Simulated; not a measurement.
**BGeHO (triplet): one geometry, many settings at a displaced geometry (v2)**

What do other methods and options give for BGeHO (triplet) at this geometry, and how long do they take?

Computed with an electronic-structure code, Gaussian basis. Level: the settings change from run to run.

18 further runs of the same task are left out: 6 that didn't finish, 12 set aside as unsound or not needed. Runs told in other sessions of the task aren't counted.

## 1. The system

The geometry is a PBE0/def2-TZVP stationary point (not a proven minimum) with its atoms shifted at random (size 0.100 Å). No spin-orbit coupling is included. The filled d shell of Ge may be among the frozen orbitals whatever the setting's name suggests.

4 atoms, charge 0, spin multiplicity 3.

Atoms are counted from 1 here; the program's logs count them from 0.

Bond lengths: B1–Ge2 2.021 Å, Ge2–O3 1.667 Å, Ge2–H4 1.467 Å. Angles: B1–Ge2–O3 121.4°, B1–Ge2–H4 109.7°, O3–Ge2–H4 127.1°.

## 2. CCSD(T) on ROHF/STO-3G

Contents of in.yaml:

```yaml
crystal:
  periodic: [false, false, false]
  atoms:
    - {symbol: B, position_ang: [0.133325, -0.775529, 1.793285]}
    - {symbol: Ge, position_ang: [-0.031549, 0.219603, 0.042127]}
    - {symbol: O, position_ang: [0.045072, -0.577538, -1.420258]}
    - {symbol: H, position_ang: [0.128180, 1.659373, 0.273807]}
basis:
  gaussian: {orbitals: STO-3G, fitting: {mean_field: def2-universal-jkfit}}
magnetization: {spin_polarized: false, initial_magnetization: 2}
hamiltonian: {pseudopotentials: {relativity: scalar}}
correlation: {method: ccsd_t, electrons: all, diis_vectors: 2}
scf: {lower_state_search: full}
```

Started as:

```bash
dft run in.yaml --threads 1 --pin off --events-out ev --progress --plain --max-ram 2393MiB
```

Output, cut to the lines that bear on the results:

```text
Functional definition: HF
  name "HF"
  cite "Fock, Z. Phys. 61, 126 (1930) doi:10.1007/BF01340294"
  parent pbe
[...]
436 factors; integrals over basis functions are off by at most 1.6e-2 eV
[...]
mean field -58971.21663216 eV, -2167.1522391055 hartree, gradient 1.8e-6 eV, S^2 2.000000; 27 other end points of the search recorded, 0 dependent functions left out
[...]
determinant -58971.21663216 eV, -2167.1522391055 hartree, with singles and doubles -58974.69457067 eV, -2167.2800509884 hartree
determinant -58971.19779750 eV, -2167.1515469445 hartree, with singles and doubles -58975.67948824 eV, -2167.3162460415 hartree
determinant -58971.05793160 eV, -2167.1464069675 hartree, with singles and doubles -58975.53626040 eV, -2167.3109825156 hartree
determinant -58970.88696168 eV, -2167.1401239388 hartree, with singles and doubles -58975.51166226 eV, -2167.3100785504 hartree
determinant -58970.83118007 eV, -2167.1380740025 hartree, with singles and doubles -58975.19858490 eV, -2167.2985731697 hartree
determinant -58970.56194502 eV, -2167.1281797969 hartree, with singles and doubles -58973.53798679 eV, -2167.2375473149 hartree
determinant -58970.20602506 eV, -2167.1150999796 hartree, with singles and doubles -58974.23250618 eV, -2167.2630704317 hartree
determinant -58969.58294138 eV, -2167.0922020769 hartree, with singles and doubles -58975.22016649 eV, -2167.2993662786 hartree
determinant -58968.21495410 eV, -2167.0419294716 hartree, with singles and doubles -58971.35035958 eV, -2167.1571534977 hartree
determinant -58971.19779750 eV, -2167.1515469445 hartree, with singles and doubles -58975.71086021 eV, -2167.3173989400 hartree
determinant -58971.05793160 eV, -2167.1464069675 hartree, with singles and doubles -58975.53544336 eV, -2167.3109524899 hartree
determinant -58970.88696168 eV, -2167.1401239388 hartree, with singles and doubles -58975.76814387 eV, -2167.3195040759 hartree
determinant -58970.83118007 eV, -2167.1380740025 hartree, with singles and doubles -58975.65370121 eV, -2167.3152983856 hartree
determinant -58969.58294138 eV, -2167.0922020769 hartree, with singles and doubles -58975.46188025 eV, -2167.3082490953 hartree
determinant -58970.32877539 eV, -2167.1196109712 hartree, with singles and doubles -58975.74065294 eV, -2167.3184938029 hartree
determinant -58970.32877539 eV, -2167.1196109712 hartree, with singles and doubles -58975.74687132 eV, -2167.3187223242 hartree
unrestricted determinant -58972.57195201 eV, -2167.2020461913 hartree, S^2 2.5890
reference -58971.19779750 eV, -2167.1515469445 hartree; 24, 22 occupied and 5, 7 virtual orbitals, 436 factors
second order -3.76738154 eV of doubles, -0.01860900 eV of singles
cycle   1  -3.80466352 eV  change   -8.0e-2 eV  update   1.5e-1
[...]
cycle  52  -4.51307854 eV  change   -2.6e-5 eV  update   5.4e-5
perturbative correction -0.26375534 eV, -0.0096928300 hartree
WARN: these amplitudes may be one of several solutions (largest doubles amplitude 0.19, level shift 0.32 eV)
Total energy: -58975.97463138 eV, -2167.3270923517 hartree
Relativity: scalar
```

Run time: 32 s. Hardware: 1 thread of Arm Neoverse V1, shared host.

From the report: correlation -4.7768 eV; T1 0.032; largest double amplitude 0.19. The report flags that the cluster equations may have other roots.

## 3. HF (ROHF)/STO-3G

Contents of in.yaml:

```yaml
crystal:
  periodic: [false, false, false]
  atoms:
    - {symbol: B, position_ang: [0.133325, -0.775529, 1.793285]}
    - {symbol: Ge, position_ang: [-0.031549, 0.219603, 0.042127]}
    - {symbol: O, position_ang: [0.045072, -0.577538, -1.420258]}
    - {symbol: H, position_ang: [0.128180, 1.659373, 0.273807]}
basis:
  gaussian: {orbitals: STO-3G}
magnetization: {spin_polarized: false, initial_magnetization: 2}
hamiltonian: {xc: hf}
output: {orbitals: {seedname: orbitals}}
```

Same command.

Output, cut to the lines that bear on the results:

```text
Functional definition: HF
  name "HF"
  cite "Fock, Z. Phys. 61, 126 (1930) doi:10.1007/BF01340294"
  parent pbe
[...]
328 factors; integrals over basis functions are off by at most 5.2e-5 eV
[...]
mean field -58512.71771030 eV, -2150.3027145090 hartree, gradient 8.3e-6 eV, S^2 2.000000; 6 other end points of the search recorded, 0 dependent functions left out
reference -58512.71771030 eV, -2150.3027145090 hartree; 24, 22 occupied and 5, 7 virtual orbitals, 328 factors
Total energy: -58512.71771030 eV, -2150.3027145090 hartree
```

Wall time 1.1 s (1 thread of Arm Neoverse V1, shared host).

## 4. BCCD(T) on ROHF/6-31G

in.yaml, as its differences from that of step 3:

```diff
@@ -8,5 +8,5 @@
 basis:
-  gaussian: {orbitals: STO-3G}
+  gaussian: {orbitals: 6-31G}
 magnetization: {spin_polarized: false, initial_magnetization: 2}
-hamiltonian: {xc: hf}
-output: {orbitals: {seedname: orbitals}}
+correlation: {method: bccd_t, electrons: valence}
+output: {forces: true}
```

Same command.

Output, cut to the lines that bear on the results:

```text
Functional definition: HF
  name "HF"
  cite "Fock, Z. Phys. 61, 126 (1930) doi:10.1007/BF01340294"
  parent pbe
[...]
486 factors; integrals over basis functions are off by at most 4.9e-4 eV
[...]
mean field -59182.71752690 eV, -2174.9247536267 hartree, gradient 4.5e-6 eV, S^2 2.000000; 12 other end points of the search recorded, 0 dependent functions left out
[...]
determinant -59182.71752690 eV, -2174.9247536267 hartree, with singles and doubles -59193.04820348 eV, -2175.3043989887 hartree
determinant -59182.32575981 eV, -2174.9103564518 hartree, with singles and doubles -59192.68079208 eV, -2175.2908968687 hartree
determinant -59181.82036870 eV, -2174.8917836710 hartree, with singles and doubles -59193.00738634 eV, -2175.3028989866 hartree
determinant -59181.80887112 eV, -2174.8913611429 hartree, with singles and doubles -59193.03490167 eV, -2175.3039101563 hartree
[...]
11 core orbitals not correlated: weight in the atoms' cores, before any rotation towards them, 1.000 or more for the frozen orbitals, at most 0.000 for the correlated occupied ones
reference -59182.71752690 eV, -2174.9247536267 hartree; 13, 11 occupied and 25, 27 virtual orbitals, 486 factors
second order -10.43035659 eV of doubles, -0.01391896 eV of singles
cycle   1  -10.22296400 eV  change    1.3e-1 eV  update   5.3e-2
[...]
cycle  29  -10.27978910 eV  change    2.5e-8 eV  update   1.9e-7
perturbative correction -0.43166897 eV, -0.0158635421 hartree
[...]
Total energy: -59193.42898496 eV, -2175.3183924502 hartree
Atom 0 at     0.133325    -0.775529     1.793285 Å, force    -0.078724    -0.304244     0.546049 eV/Å
Atom 1 at    -0.031549     0.219603     0.042127 Å, force     0.144675    -0.814389     0.802640 eV/Å
Atom 2 at     0.045072    -0.577538    -1.420258 Å, force    -0.088636    -0.639422    -1.472924 eV/Å
Atom 3 at     0.128180     1.659373     0.273807 Å, force     0.022685     1.758056     0.124235 eV/Å
Dipole moment:    -0.039085     0.390013     0.713451 e Å
```

Wall time 42 s (1 thread of Arm Neoverse V1, shared host).

From the report: correlation -10.7115 eV; largest double amplitude 0.08.

## 5. CCSD/6-31G

in.yaml, as its differences from that of step 4:

```diff
@@ -10,3 +10,3 @@
 magnetization: {spin_polarized: false, initial_magnetization: 2}
-correlation: {method: bccd_t, electrons: valence}
-output: {forces: true}
+hamiltonian: {xc: {name: PBE}}
+correlation: {method: ccsd, electrons: all}
```

Same command.

Output, cut to the lines that bear on the results:

```text
Functional definition: PBE
  name "PBE"
  cite "Perdew, Burke & Ernzerhof, Phys. Rev. Lett. 77, 3865 (1996) doi:10.1103/PhysRevLett.77.3865"
  parent pbe
[...]
486 factors; integrals over basis functions are off by at most 4.9e-4 eV
[...]
mean field -59230.10071885 eV, -2176.6660538134 hartree, gradient 9.6e-6 eV, S^2 2.000000; 4 other end points of the search recorded, 0 dependent functions left out
[...]
reference -59181.11016603 eV, -2174.8656842044 hartree; 24, 22 occupied and 25, 27 virtual orbitals, 486 factors
second order -13.76138992 eV of doubles, -1.27481915 eV of singles
cycle   1  -11.47668017 eV  change     3.5e0 eV  update   3.2e-1
[...]
cycle  20  -13.11230543 eV  change   -6.6e-6 eV  update   3.1e-5
Total energy: -59194.22247146 eV, -2175.3475525412 hartree
```

Wall time 17 s (1 thread of Arm Neoverse V1, shared host).

From the report: correlation -13.1123 eV; T1 0.024; largest double amplitude 0.06. The orbitals are Kohn-Sham ones, so correlation energy and T1 don't compare with those on Hartree-Fock orbitals.

## 6. BCCD on ROHF/def2-SVP

in.yaml, as its differences from that of step 5:

```diff
@@ -8,5 +8,5 @@
 basis:
-  gaussian: {orbitals: 6-31G}
+  gaussian: {orbitals: def2-SVP}
 magnetization: {spin_polarized: false, initial_magnetization: 2}
-hamiltonian: {xc: {name: PBE}}
-correlation: {method: ccsd, electrons: all}
+correlation: {method: bccd, electrons: outside_noble_gas}
+scf: {lower_state_search: full}
```

The command is unchanged.

Output, cut to the lines that bear on the results:

```text
Functional definition: HF
  name "HF"
  cite "Fock, Z. Phys. 61, 126 (1930) doi:10.1007/BF01340294"
  parent pbe
[...]
638 factors; integrals over basis functions are off by at most 1.4e-3 eV
[...]
mean field -59183.57107796 eV, -2174.9561210497 hartree, gradient 2.4e-6 eV, S^2 2.000000; 15 other end points of the search recorded, 0 dependent functions left out
[...]
determinant -59183.57107796 eV, -2174.9561210497 hartree, with singles and doubles -59192.86285916 eV, -2175.2975877106 hartree
determinant -59183.15106832 eV, -2174.9406859802 hartree, with singles and doubles -59192.44806619 eV, -2175.2823443502 hartree
determinant -59182.41869587 eV, -2174.9137717892 hartree, with singles and doubles -59191.62775319 eV, -2175.2521984034 hartree
determinant -59182.05816299 eV, -2174.9005224500 hartree, with singles and doubles -59192.54731598 eV, -2175.2859917126 hartree
determinant -59180.96438588 eV, -2174.8603268828 hartree, with singles and doubles -59190.93082052 eV, -2175.2265866004 hartree
determinant -59183.57107796 eV, -2174.9561210497 hartree, with singles and doubles -59192.88325351 eV, -2175.2983371892 hartree
determinant -59183.15106832 eV, -2174.9406859802 hartree, with singles and doubles -59192.45890215 eV, -2175.2827425644 hartree
determinant -59182.05816299 eV, -2174.9005224500 hartree, with singles and doubles -59192.75731964 eV, -2175.2937092048 hartree
16 core orbitals not correlated: weight in the atoms' cores, before any rotation towards them, 0.996 or more for the frozen orbitals, at most 0.007 for the correlated occupied ones
reference -59183.57107796 eV, -2174.9561210497 hartree; 8, 6 occupied and 41, 43 virtual orbitals, 638 factors
second order -8.76285137 eV of doubles, -0.03309457 eV of singles
cycle   1  -9.18447761 eV  change    1.3e-1 eV  update   4.9e-2
[...]
cycle  16  -9.24368783 eV  change    5.5e-6 eV  update   1.5e-5
Total energy: -59192.81476579 eV, -2175.2958203117 hartree
```

It took 35 s on 1 thread of Arm Neoverse V1, shared host.

From the report: correlation -9.2437 eV; largest double amplitude 0.05.

## 7. MP2 on ROHF/cc-pVDZ

in.yaml, as its differences from that of step 6:

```diff
@@ -8,5 +8,5 @@
 basis:
-  gaussian: {orbitals: def2-SVP}
+  gaussian: {orbitals: cc-pVDZ}
 magnetization: {spin_polarized: false, initial_magnetization: 2}
-correlation: {method: bccd, electrons: outside_noble_gas}
-scf: {lower_state_search: full}
+correlation: {method: mp2, electrons: outside_noble_gas}
+accuracy: high
```

The command is unchanged.

Output, cut to the lines that bear on the results:

```text
Functional definition: HF
  name "HF"
  cite "Fock, Z. Phys. 61, 126 (1930) doi:10.1007/BF01340294"
  parent pbe
[...]
1267 factors; integrals over basis functions are off by at most 4.5e-9 eV
[...]
mean field -59192.29470465 eV, -2175.2767084174 hartree, gradient 2.8e-8 eV, S^2 2.000000; 6 other end points of the search recorded, 0 dependent functions left out
[...]
16 core orbitals not correlated: weight in the atoms' cores, before any rotation towards them, 0.996 or more for the frozen orbitals, at most 0.007 for the correlated occupied ones
reference -59192.29470465 eV, -2175.2767084174 hartree; 8, 6 occupied and 36, 38 virtual orbitals, 1267 factors
second order -8.77234128 eV of doubles, -0.03716694 eV of singles
Total energy: -59201.10421287 eV, -2175.6004518733 hartree
```

Run time: 12 s. Hardware: 1 thread of Arm Neoverse V1, shared host.

## 8. CCSDT on ROHF/STO-3G

in.yaml, as its differences from that of step 7:

```diff
@@ -8,5 +8,6 @@
 basis:
-  gaussian: {orbitals: cc-pVDZ}
+  gaussian: {orbitals: STO-3G, point_charges: [{charge: -1.00, position_ang: [2.790, -0.493, 0.446]}]}
 magnetization: {spin_polarized: false, initial_magnetization: 2}
-correlation: {method: mp2, electrons: outside_noble_gas}
-accuracy: high
+hamiltonian: {pseudopotentials: {relativity: scalar}}
+correlation: {method: ccsdt, electrons: outside_noble_gas}
+scf: {omitted_lower_state_checks: [cluster_reference]}
```

The command is unchanged.

Output, cut to the lines that bear on the results:

```text
Functional definition: HF
  name "HF"
  cite "Fock, Z. Phys. 61, 126 (1930) doi:10.1007/BF01340294"
  parent pbe
[...]
434 factors; integrals over basis functions are off by at most 4.8e-8 eV
[...]
mean field -58971.80949536 eV, -2167.1740264264 hartree, gradient 2.3e-6 eV, S^2 2.000000; 11 other end points of the search recorded, 0 dependent functions left out
16 core orbitals not correlated, not the lowest: weight in the atoms' cores, before any rotation towards them, 0.722 or more for the frozen orbitals, at most 0.409 for the correlated occupied ones
reference -58971.80949536 eV, -2167.1740264264 hartree; 8, 6 occupied and 5, 7 virtual orbitals, 434 factors
second order -1.82704509 eV of doubles, -0.03550050 eV of singles
cycle   1  -2.42592929 eV  change   -5.6e-1 eV  update   1.1e-1
[...]
cycle 237  -2.91369044 eV  change    6.6e-9 eV  update   3.7e-7
WARN: the results are in doubt because among natural orbitals the method converges to other amplitudes
Total energy: -58974.72318580 eV, -2167.2811025749 hartree
Relativity: scalar
In doubt: among natural orbitals the method converges to other amplitudes
Checks for a lower state left out: cluster_reference
```

Wall time 9 s (1 thread of Arm Neoverse V1, shared host).

From the report: correlation -2.9137 eV; T1 0.089; largest double amplitude 0.30. Mind the lines of doubt at the end of the log.

## 9. CASSCF(6,6)/STO-3G

Contents of in.yaml:

```yaml
crystal:
  periodic: [false, false, false]
  atoms:
    - {symbol: B, position_ang: [0.133325, -0.775529, 1.793285]}
    - {symbol: Ge, position_ang: [-0.031549, 0.219603, 0.042127]}
    - {symbol: O, position_ang: [0.045072, -0.577538, -1.420258]}
    - {symbol: H, position_ang: [0.128180, 1.659373, 0.273807]}
basis:
  gaussian: {orbitals: STO-3G}
magnetization: {spin_polarized: false, initial_magnetization: 2}
correlation: {active_space: {window: {electrons: 6, orbitals: 6}, states: [{multiplicity: 3, weights: [1, 1, 0.5]}]}}
```

Launched as before.

Output, cut to the lines that bear on the results:

```text
Functional definition: HF
  name "HF"
  cite "Fock, Z. Phys. 61, 126 (1930) doi:10.1007/BF01340294"
  parent pbe
[...]
434 factors; integrals over basis functions are off by at most 4.1e-8 eV
[...]
mean field -58512.71794777 eV, -2150.3027232360 hartree, gradient 2.4e-6 eV, S^2 2.000000; 10 other end points of the search recorded, 0 dependent functions left out
reference -58512.71794777 eV, -2150.3027232360 hartree; 24, 22 occupied and 5, 7 virtual orbitals, 434 factors
state -58514.70514147 eV, -2150.3757512574 hartree
state -58514.63116472 eV, -2150.3730326619 hartree
state -58513.42846717 eV, -2150.3288343420 hartree
Total energy: -58514.42021591 eV, -2150.3652804361 hartree
```

Run time: 2 s. Hardware: 1 thread of Arm Neoverse V1, shared host.

From the report: 400 determinants; active occupations (of the averaged states) 1.79, 1.76, 1.08, 0.72, 0.41, 0.24.

## 10. CCSD(T) on ROHF/cc-pVDZ

in.yaml, as its differences from that of step 9:

```diff
@@ -8,4 +8,5 @@
 basis:
-  gaussian: {orbitals: STO-3G}
+  gaussian: {orbitals: cc-pVDZ}
 magnetization: {spin_polarized: false, initial_magnetization: 2}
-correlation: {active_space: {window: {electrons: 6, orbitals: 6}, states: [{multiplicity: 3, weights: [1, 1, 0.5]}]}}
+correlation: {method: ccsd_t, electrons: outside_noble_gas, diis_vectors: 1}
+output: {forces: true}
```

Same command.

Output, cut to the lines that bear on the results:

```text
Functional definition: HF
  name "HF"
  cite "Fock, Z. Phys. 61, 126 (1930) doi:10.1007/BF01340294"
  parent pbe
[...]
631 factors; integrals over basis functions are off by at most 9.3e-4 eV
[...]
mean field -59192.29438329 eV, -2175.2766966078 hartree, gradient 2.2e-6 eV, S^2 2.000000; 10 other end points of the search recorded, 0 dependent functions left out
[...]
determinant -59192.29438329 eV, -2175.2766966078 hartree, with singles and doubles -59201.63238958 eV, -2175.6198620094 hartree
determinant -59191.86141783 eV, -2175.2607854205 hartree, with singles and doubles -59201.20232440 eV, -2175.6040574056 hartree
determinant -59191.25626197 eV, -2175.2385463530 hartree, with singles and doubles -59200.52841891 eV, -2175.5792918356 hartree
determinant -59190.81780925 eV, -2175.2224335125 hartree, with singles and doubles -59201.04720428 eV, -2175.5983568461 hartree
[...]
16 core orbitals not correlated: weight in the atoms' cores, before any rotation towards them, 0.996 or more for the frozen orbitals, at most 0.007 for the correlated occupied ones
reference -59192.29438329 eV, -2175.2766966078 hartree; 8, 6 occupied and 36, 38 virtual orbitals, 631 factors
second order -8.77231521 eV of doubles, -0.03716683 eV of singles
cycle   1  -9.36047499 eV  change    4.0e-7 eV  update   3.9e-6
[...]
cycle  17  -9.36047797 eV  change   -4.6e-8 eV  update   2.2e-7
perturbative correction -0.43111300 eV, -0.0158431104 hartree
[...]
Total energy: -59202.08597425 eV, -2175.6365309387 hartree
Atom 0 at     0.133325    -0.775529     1.793285 Å, force    -0.094559    -0.272401     0.507390 eV/Å
Atom 1 at    -0.031549     0.219603     0.042127 Å, force     0.278981    -1.246374    -0.257507 eV/Å
Atom 2 at     0.045072    -0.577538    -1.420258 Å, force    -0.170697    -0.153126    -0.446577 eV/Å
Atom 3 at     0.128180     1.659373     0.273807 Å, force    -0.013725     1.671901     0.196694 eV/Å
Dipole moment:    -0.043949     0.365131     0.553870 e Å
```

Run time: 36 s. Hardware: 1 thread of Arm Neoverse V1, shared host.

From the report: correlation -9.7916 eV; T1 0.048; largest double amplitude 0.06.

## 11. All runs side by side

 † marks a result that the program doubts.

```csv
level,correlated,functions,energy (eV),time
CCSD(T) on ROHF/STO-3G (relativity set) †,all,29,-58975.9746,32 s
HF (ROHF)/STO-3G,,29,-58512.7177,1.1 s
BCCD(T) on ROHF/6-31G,valence,49,-59193.4290,42 s
CCSD/6-31G (on PBE orbitals),all,49,-59194.2225,17 s
BCCD on ROHF/def2-SVP,outside noble gas,65,-59192.8148,35 s
MP2 on ROHF/cc-pVDZ,outside noble gas,60,-59201.1042,12 s
"CCSDT on ROHF/STO-3G (beside a point charge, relativity set) †",outside noble gas,29,-58974.7232,9 s
"CASSCF(6,6)/STO-3G (mean of several states)",,29,-58514.4202,2 s
CCSD(T) on ROHF/cc-pVDZ,outside noble gas,60,-59202.0860,36 s
```

## 12. Outcome

| quantity | value |
| --- | --- |
| runs | 9 |
| quickest | HF (ROHF)/STO-3G, 1.1 s |
| slowest | BCCD(T) on ROHF/6-31G, 42 s |

What this shows: Total energies in different bases, with other cores or another treatment of relativity can't be set against each other. «valence» and «outside noble gas» are the program's key words; the logs give how many orbitals each freezes, and for Ga to Kr the 3d shell needn't follow the word's plain sense. BCCD(T) on ROHF/6-31G took 40 times as long as HF (ROHF)/STO-3G; the jobs differ in more than the method.
